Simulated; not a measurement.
# C₂H₇ClGe: a spread of methods and bases, part 2 of 2

Gaussian basis; the settings change from run to run. The steps go on from the part before.

### 7 B2PLYP/def2-mTZVP

The input, in.yaml:

```yaml
crystal:
  periodic: [false, false, false]
  atoms:
    - {symbol: C, position_ang: [-0.978708, 1.330943, -0.154887]}
    - {symbol: Ge, position_ang: [-0.433930, -0.532593, -0.095817]}
    - {symbol: C, position_ang: [1.410764, -0.776159, 0.461690]}
    - {symbol: Cl, position_ang: [-0.577263, -1.289602, -2.127890]}
    - {symbol: H, position_ang: [-0.308869, 1.891142, -0.808164]}
    - {symbol: H, position_ang: [-0.941298, 1.763991, 0.846832]}
    - {symbol: H, position_ang: [-1.995774, 1.413322, -0.537949]}
    - {symbol: H, position_ang: [-1.406169, -1.393093, 0.731733]}
    - {symbol: H, position_ang: [2.072641, -0.207080, -0.192023]}
    - {symbol: H, position_ang: [1.540774, -0.427634, 1.488339]}
    - {symbol: H, position_ang: [1.683334, -1.830137, 0.408937]}
basis:
  gaussian: {orbitals: def2-mTZVP}
hamiltonian: {xc: {name: B2PLYP}}
```

The run is started by

```sh
$ dft run in.yaml --threads 4 --pin off --events-out ev --progress --plain --max-ram 10444MiB
```

Output:

```text
Functional definition: B2PLYP
  name "B2PLYP"
  cite "Grimme, J. Chem. Phys. 124, 034108 (2006) doi:10.1063/1.2148954"
  cite "Becke, Phys. Rev. A 38, 3098 (1988) doi:10.1103/PhysRevA.38.3098"
  cite "Lee, Yang & Parr, Phys. Rev. B 37, 785 (1988) doi:10.1103/PhysRevB.37.785"
  parameter a = 0.53
  parameter c = 0.27
  exchange = (1 - a)*b88_x + a*exact_x
  correlation = (1 - c)*lyp_c + c*(mp2_os + mp2_ss)
1128 factors; integrals over basis functions are off by at most 1.1e-3 eV
mean field evaluation 1: about -71202.7369 eV, gradient 5.3e1 eV
mean field evaluation 2: about -71202.7294 eV, gradient 5.3e1 eV
mean field evaluation 4: about -71208.6244 eV, gradient 3.8e0 eV
mean field evaluation 8: about -71208.6403 eV, gradient 8.1e-2 eV
mean field evaluation 16: about -71208.6403 eV, gradient 3.9e-6 eV
mean field -71208.64027960 eV, -2616.8692633253 hartree, gradient 3.9e-6 eV, S^2 0.000000; 0 other end points of the search recorded, 0 dependent functions left out
16 core orbitals not correlated: weight in the atoms' cores, before any rotation towards them, 1.000 or more for the frozen orbitals, at most 0.000 for the correlated occupied ones
reference -71208.64046795 eV, -2616.8692702472 hartree; 18, 18 occupied and 83, 83 virtual orbitals, 1128 factors
second order -20.79388425 eV of doubles, -0.00000000 eV of singles
Total energy: -71214.25481670 eV, -2617.0755937581 hartree
```

It took 1.7 s on 4 threads of Arm Neoverse V2, shared host.

### 8 B2PLYP/def2-SVP

Set apart from the defaults: a grid of angular degree 47, the search for lower states set to off.

in.yaml: that of step 7 with these lines changed.

```diff
@@ -15,3 +15,4 @@
 basis:
-  gaussian: {orbitals: def2-mTZVP}
+  gaussian: {orbitals: def2-SVP, final_grid: {core_spheres: 20, valence_spheres: 16, degree: 47}}
 hamiltonian: {xc: {name: B2PLYP}}
+scf: {lower_state_search: off}
```

The command is unchanged.

Output:

```text
Functional definition: B2PLYP
  name "B2PLYP"
  cite "Grimme, J. Chem. Phys. 124, 034108 (2006) doi:10.1063/1.2148954"
  cite "Becke, Phys. Rev. A 38, 3098 (1988) doi:10.1103/PhysRevA.38.3098"
  cite "Lee, Yang & Parr, Phys. Rev. B 37, 785 (1988) doi:10.1103/PhysRevB.37.785"
  parameter a = 0.53
  parameter c = 0.27
  exchange = (1 - a)*b88_x + a*exact_x
  correlation = (1 - c)*lyp_c + c*(mp2_os + mp2_ss)
these checks for a lower state are left out or cut short: stability, starts, cluster_reference, orbital_swaps, neighbouring_geometries, increment
1131 factors; integrals over basis functions are off by at most 1.2e-3 eV
mean field evaluation 1: about -71190.3888 eV, gradient 4.5e1 eV
mean field evaluation 2: about -71190.6335 eV, gradient 4.5e1 eV
mean field evaluation 4: about -71195.2219 eV, gradient 2.6e0 eV
mean field evaluation 8: about -71195.2376 eV, gradient 1.2e-1 eV
mean field evaluation 16: about -71195.2376 eV, gradient 2.4e-5 eV
mean field -71195.23763322 eV, -2616.3767251557 hartree, gradient 8.7e-6 eV, S^2 0.000000; 0 other end points of the search recorded, 0 dependent functions left out
16 core orbitals not correlated: weight in the atoms' cores, before any rotation towards them, 1.000 or more for the frozen orbitals, at most 0.000 for the correlated occupied ones
reference -71195.23779323 eV, -2616.3767310358 hartree; 18, 18 occupied and 79, 79 virtual orbitals, 1131 factors
second order -21.64845152 eV of doubles, -0.00000000 eV of singles
Total energy: -71201.08287514 eV, -2616.5915338341 hartree
Checks for a lower state left out: stability, starts, cluster_reference, orbital_swaps, neighbouring_geometries, increment
```

It took 1.6 s on 4 threads of Arm Neoverse V2, shared host.

### 9 SVWN5/ANO-RCC-VTZP

Set apart from the defaults: a grid of angular degree 11.

in.yaml: that of step 8 with these lines changed.

```diff
@@ -15,4 +15,4 @@
 basis:
-  gaussian: {orbitals: def2-SVP, final_grid: {core_spheres: 20, valence_spheres: 16, degree: 47}}
-hamiltonian: {xc: {name: B2PLYP}}
-scf: {lower_state_search: off}
+  gaussian: {orbitals: ANO-RCC-VTZP, final_grid: {core_spheres: 5, valence_spheres: 4, degree: 11}}
+hamiltonian: {xc: {name: SVWN5}}
+output: {forces: true}
```

Same command.

Output:

```text
Functional definition: SVWN5
  name "SVWN5"
  cite "Dirac, Proc. Camb. Phil. Soc. 26, 376 (1930) doi:10.1017/S0305004100016108"
  cite "Slater, Phys. Rev. 81, 385 (1951) doi:10.1103/PhysRev.81.385"
  cite "Vosko, Wilk & Nusair, Can. J. Phys. 58, 1200 (1980) doi:10.1139/p80-159"
  exchange = slater_x
  correlation = vwn5_c
1615 factors; their error is unknown
mean field evaluation 1: about -71696.9598 eV, gradient 9.2e1 eV
mean field evaluation 2: about -71668.3777 eV, gradient 1.3e2 eV
mean field evaluation 4: about -71714.2942 eV, gradient 8.8e0 eV
mean field evaluation 8: about -71714.5251 eV, gradient 9.0e-1 eV
mean field evaluation 16: about -71714.4871 eV, gradient 2.1e-4 eV
mean field -71714.48710546 eV, -2635.4587913004 hartree, gradient 5.4e-5 eV, S^2 0.000000; 0 other end points of the search recorded, 0 dependent functions left out
the calculation of the forces begins
reference -71714.48716636 eV, -2635.4587935384 hartree; 34, 34 occupied and 201, 201 virtual orbitals, 1615 factors
Total energy: -71714.48716636 eV, -2635.4587935384 hartree
Relativity: scalar
Atom 0 at    -0.978708     1.330943    -0.154887 Å, force     0.000498    -0.292009     0.063583 eV/Å
Atom 1 at    -0.433930    -0.532593    -0.095817 Å, force     0.171679     0.227630     0.116262 eV/Å
Atom 2 at     1.410764    -0.776159     0.461690 Å, force    -0.298404    -0.028399    -0.010491 eV/Å
Atom 3 at    -0.577263    -1.289602    -2.127890 Å, force     0.043580     0.089750     0.135654 eV/Å
Atom 4 at    -0.308869     1.891142    -0.808164 Å, force     0.209084     0.034374    -0.229346 eV/Å
Atom 5 at    -0.941298     1.763991     0.846832 Å, force     0.089100    -0.046692     0.235131 eV/Å
Atom 6 at    -1.995774     1.413322    -0.537949 Å, force    -0.229665    -0.060764    -0.092608 eV/Å
Atom 7 at    -1.406169    -1.393093     0.731733 Å, force     0.064014     0.044119    -0.097252 eV/Å
Atom 8 at     2.072641    -0.207080    -0.192023 Å, force     0.080869     0.148730    -0.264160 eV/Å
Atom 9 at     1.540774    -0.427634     1.488339 Å, force    -0.118286     0.135780     0.180475 eV/Å
Atom 10 at     1.683334    -1.830137     0.408937 Å, force    -0.012468    -0.252519    -0.037248 eV/Å
Dipole moment:     0.131849     0.291050     0.483795 e Å
```

Wall time 3.5 s (4 threads of Arm Neoverse V2, shared host).

Largest force 0.314 eV/Å, dipole 2.78 D.

### 10 r2SCAN50/def2-SVP

Set apart from the defaults: finite nuclei, D3(BJ) with three-body dispersion.

in.yaml: that of step 9 with these lines changed.

```diff
@@ -15,4 +15,4 @@
 basis:
-  gaussian: {orbitals: ANO-RCC-VTZP, final_grid: {core_spheres: 5, valence_spheres: 4, degree: 11}}
-hamiltonian: {xc: {name: SVWN5}}
+  gaussian: {orbitals: def2-SVP, nuclear_model: gaussian}
+hamiltonian: {xc: {name: r2SCAN50}, dispersion: d3bjatm}
 output: {forces: true}
```

Launched as before.

Output:

```text
Functional definition: r2SCAN50
  name "r2SCAN50"
  cite "Bursch, Neugebauer, Ehlert & Grimme, J. Chem. Phys. 156, 134105 (2022) doi:10.1063/5.0086040"
  cite "Furness, Kaplan, Ning, Perdew & Sun, J. Phys. Chem. Lett. 11, 8208 (2020) doi:10.1021/acs.jpclett.0c02405"
  cite "Furness, Kaplan, Ning, Perdew & Sun, J. Phys. Chem. Lett. 11, 9248 (2020) doi:10.1021/acs.jpclett.0c03077"
  parent r2scan
  parameter a = 0.5
  parameter k0 = 0.174
  parameter k1 = 0.065
  parameter a1 = 4.9479
  exchange = (1 - a)*r2scan_x(k0 = k0, k1 = k1, a1 = a1) + a*exact_x
  correlation = r2scan_c
1128 factors; integrals over basis functions are off by at most 1.2e-3 eV
mean field evaluation 1: about -71209.9702 eV, gradient 4.2e1 eV
mean field evaluation 2: about -71211.4829 eV, gradient 3.4e1 eV
mean field evaluation 4: about -71214.1201 eV, gradient 8.1e-1 eV
mean field evaluation 8: about -71214.3676 eV, gradient 9.8e-2 eV
mean field evaluation 16: about -71214.3677 eV, gradient 1.8e-5 eV
mean field -71214.36767860 eV, -2617.0797413564 hartree, gradient 2.0e-5 eV, S^2 0.000000; 0 other end points of the search recorded, 0 dependent functions left out
the calculation of the forces begins
reference -71214.36768417 eV, -2617.0797415612 hartree; 34, 34 occupied and 79, 79 virtual orbitals, 1128 factors
Total energy: -71214.45624249 eV, -2617.0829960192 hartree
Atom 0 at    -0.978708     1.330943    -0.154887 Å, force     0.109395    -0.300808     0.038605 eV/Å
Atom 1 at    -0.433930    -0.532593    -0.095817 Å, force     0.015379     0.033659     0.055324 eV/Å
Atom 2 at     1.410764    -0.776159     0.461690 Å, force    -0.307728     0.066946    -0.068730 eV/Å
Atom 3 at    -0.577263    -1.289602    -2.127890 Å, force     0.017615     0.058310     0.131160 eV/Å
Atom 4 at    -0.308869     1.891142    -0.808164 Å, force    -0.012154    -0.003754     0.004849 eV/Å
Atom 5 at    -0.941298     1.763991     0.846832 Å, force    -0.004040     0.000257    -0.022133 eV/Å
Atom 6 at    -1.995774     1.413322    -0.537949 Å, force     0.009703     0.003166    -0.001573 eV/Å
Atom 7 at    -1.406169    -1.393093     0.731733 Å, force     0.166270     0.153092    -0.121370 eV/Å
Atom 8 at     2.072641    -0.207080    -0.192023 Å, force    -0.003945    -0.011140     0.006754 eV/Å
Atom 9 at     1.540774    -0.427634     1.488339 Å, force     0.006876    -0.009106    -0.019533 eV/Å
Atom 10 at     1.683334    -1.830137     0.408937 Å, force     0.002629     0.009378    -0.003352 eV/Å
Dipole moment:     0.134644     0.292212     0.476885 e Å
```

Wall time 2.9 s (4 threads of Arm Neoverse V2, shared host).

Largest force 0.322 eV/Å, dipole 2.76 D.

### 11 The runs in one table

```
              level  charge  multiplicity  geometry  functions  energy (eV)   time
   r2SCANh/def2-SVP       0             1   relaxed        113   -71215.664  2.2 s
PBEsol/x2c-TZVPPall       0             1   relaxed        250   -71777.346  2.6 s
        B97/cc-pVTZ       0             1   relaxed        235   -71228.319  7.5 s
    CCSD/def2-mTZVP       0             1   relaxed        117   -71169.423  3.4 s
    HF/x2c-TZVPPall       1             2   relaxed        250   -71772.555   51 s
  B2PLYP/def2-mTZVP       0             1   relaxed        117   -71214.255  1.7 s
    B2PLYP/def2-SVP       0             1   relaxed        113   -71201.083  1.6 s
 SVWN5/ANO-RCC-VTZP       0             1   relaxed        235   -71714.487  3.5 s
  r2SCAN50/def2-SVP       0             1   relaxed        113   -71214.456  2.9 s
```

### 12 What came out

The summary covers parts 1 to 2.

```
                                         quantity                   value
                                             runs                       9
                                         quickest  B2PLYP/def2-SVP, 1.6 s
                                          slowest   HF/x2c-TZVPPall, 51 s
spread of total energies, same state and geometry                607.9 eV
                  dipole, same state and geometry          2.63 to 2.78 D
```

HF/x2c-TZVPPall took 33 times as long as B2PLYP/def2-SVP. The jobs differ in tasks and options as well as level. Total energies at one charge and spin differ by 608 eV between levels, so only differences within one level mean anything. Some of these runs are scalar-relativistic and others not, which shifts the totals of all-electron atoms past neon by several eV an atom and more; core potentials, where a basis has them, take the core out of the total altogether. At the PBE0-D4/def2-TZVP geometry and in the same state, the sound runs without point charges leave forces up to 0.36 eV/Å (B97/cc-pVTZ). At that geometry and state the dipole changes by 6 % between the lowest and highest value.
